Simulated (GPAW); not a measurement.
Set up this calculation in GPAW 26.7.0, as an ASE script.

- Task: single point
- Functional: TB-mBJ
- Potentials or basis: GPAW PAW data sets for LDA (gpaw-data 1.2.1)
- Cutoff: 800 eV
- Basis: pw
- k mesh: 8 × 8 × 4
- Occupations: fermi-dirac, width 0.05 eV
- Spin: no spin polarisation
- Maxiter: 150

The system is TiB4Mo.

```
CELL_PARAMETERS angstrom
3.05314 0.00000 0.00000
-1.52657 2.64410 0.00000
0.00000 0.00000 6.45059
ATOMIC_POSITIONS crystal
Mo 0.00000 0.00000 0.00000
Ti 0.00000 0.00000 0.50000
B 0.66667 0.33333 0.25620
B 0.66667 0.33333 0.74380
B 0.33333 0.66667 0.25620
B 0.33333 0.66667 0.74380
```

The cell comes from a database or a generator and needn't be the stable form of this composition.

The input as run:

run.py

```python
from ase import Atoms
from ase.dft.bandgap import bandgap
from ase.io import write
from gpaw import GPAW, PW

atoms = Atoms(['Mo', 'Ti', 'B', 'B', 'B', 'B'],
              cell=[[3.0531438851, 0.0, 0.0],
                    [-1.5265719425, 2.6441001659, 0.0],
                    [0.0, 0.0, 6.450592]],
              scaled_positions=[[0.0, 0.0, 0.0],
                                [0.0, 0.0, 0.5],
                                [0.6666666667, 0.3333333333, 0.256198],
                                [0.6666666667, 0.3333333333, 0.743802],
                                [0.3333333333, 0.6666666667, 0.256198],
                                [0.3333333333, 0.6666666667, 0.743802]],
              pbc=True)

calc = GPAW(mode=PW(800),
            xc='TB09',
            kpts={'size': (8, 8, 4), 'gamma': True},
            occupations={'name': 'fermi-dirac', 'width': 0.05},
            nbands=37,
            convergence={'density': 1e-05, 'energy': 1e-05},
            eigensolver='cg',
            maxiter=150,
            txt='gpaw.txt')
atoms.calc = calc
energy = atoms.get_potential_energy()
calc.write('gs.gpw')
write('result.traj', atoms)
print('Fermi level:', round(calc.get_fermi_level(), 4), 'eV')
print(f'Gap: {bandgap(calc)[0]:.4f} eV, direct: {bandgap(calc, direct=True)[0]:.4f} eV')
```

Potentials or basis: GPAW PAW data sets for LDA (gpaw-data 1.2.1), pw.

Command:

```sh
$ OMP_NUM_THREADS=1 python run.py
```

Results of the run:

| Quantity | Value |
| --- | --- |
| Band gap on the k mesh | none (metal or under the smearing width) |

Caveat: a model potential gives levels but no total energy.

Wall time 4.5 min on 1 thread of Arm Neoverse V1, with other jobs on the host, peak memory 0.45 GiB.
